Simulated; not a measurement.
# Al3BAs2: a trial structure relaxed, part 3 of 3

Where does this trial cell of Al3BAs2 go when cell and atoms are let free?

DFT PBE, scalar-relativistic, plane waves, PAW. The steps go on from the part before.

## (5) Changing settings: dispersion d4, n_extra_bands 16

Input file input.yaml:

```yaml
crystal:
  lattice:
    - [6.3467334479, 0.0, 0.0]
    - [-3.1733667239, 5.496432397, 0.0]
    - [0.0, 0.0, 3.6049679434]
  atoms:
    - { symbol: Al, position: [0.5, 0.0, 0.5] }
    - { symbol: Al, position: [0.5, 0.5, 0.5] }
    - { symbol: Al, position: [0.0, 0.5, 0.5] }
    - { symbol: B, position: [0.0, 0.0, 0.0] }
    - { symbol: As, position: [0.6666666667, 0.3333333333, 0.0] }
    - { symbol: As, position: [0.3333333333, 0.6666666667, 0.0] }
basis:
  ecutwfc: 420
kpoints:
  mp_grid: { grid: [6, 6, 10] }
hamiltonian:
  xc: pbe
  dispersion: d4
scf:
  occupations: { method: gaussian, width: 0.1 }
  n_extra_bands: 16
output:
  forces: true
  eigenvalues: true
  stress: true
```

Run with:

```
> dft run input.yaml --threads 1 --pin off --max-ram 2560MiB --backend cpu --events-out ev --progress --plain --runs-dir out
```

The log of the run (excerpt; [...] marks lines left out):

```text
Warning: RAYON_NUM_THREADS=1 ignored (pool sized by the plan → 1); use --threads N
scf.n_extra_bands = 16 over 21 filled bands (N_el = 42.0): the run solves 37 bands
[...]
Pseudopotentials: kind: paw
Pseudopotential: Al, paw, valence charge 3, recommended cutoff 420 eV (normal), Al.paw
Pseudopotential: B, paw, valence charge 3, recommended cutoff 420 eV (normal), B.paw
Pseudopotential: As, paw, valence charge 15, recommended cutoff 420 eV (normal), As.paw
[...]
  atom   3  Al     0.00000000    -0.00000000     0.00000000
  atom   4  B      0.00000000     0.00000000     0.00000000
  atom   5  As     0.00000000     0.00000000     0.00000000
  atom   6  As    -0.00000000    -0.00000000     0.00000000
[...]
--- Stress (GPa, compression-positive) ---
       -2.530673      -0.000000       0.000000
       -0.000000      -2.530673       0.000000
        0.000000       0.000000      -2.435495
  P = ⅓ Tr σ = -2.4989 GPa (-24.989 kbar)
--- Band table (eV; the first three rows and the last of 42) ---
[...]
```

It took 14 s on 1 thread of Intel Xeon at 2.70GHz, shared host; peak memory 0.48 GiB.

```csv
run,ending,energy change,pressure (GPa),gap (eV),force (eV/Å),cycles,time
step 4,converged,0,0.0,0.00,0.00,-,2 min
variant,converged,-331.1 meV/atom (offset of the dispersion model),-2.5,0.00,0.00,7,14 s
```

Changing the dispersion term and band count moves the energy by -331.1 meV/atom, and the pressure goes from 0.0 to -2.5 GPa. The dispersion term adds attraction between atoms and pulls the pressure down.

## (6) What came out

The summary covers parts 1 to 3. Changes of volume or cell count from the first structure of part 1.

| quantity | value |
| --- | --- |
| symmetry at the end (tolerance 0.05 Å) | space group P6/mmm (No. 191) |
| conventional cell | a = 6.347 Å, b = 6.347 Å, c = 3.605 Å, α = 90.00°, β = 90.00°, γ = 120.00° |
| volume | 20.96 Å³/atom |
| energy over the elements | +0.89 eV/atom |
| gap on the mesh | none (metal) |

**Reading.** The space group P6/mmm (No. 191) is kept, and the volume per atom grows by 18.5 % from the first guess. The formation energy is positive, so the separate elements lie lower. No finished test with a distortion of lower symmetry is shown, so the end may be a saddle point.
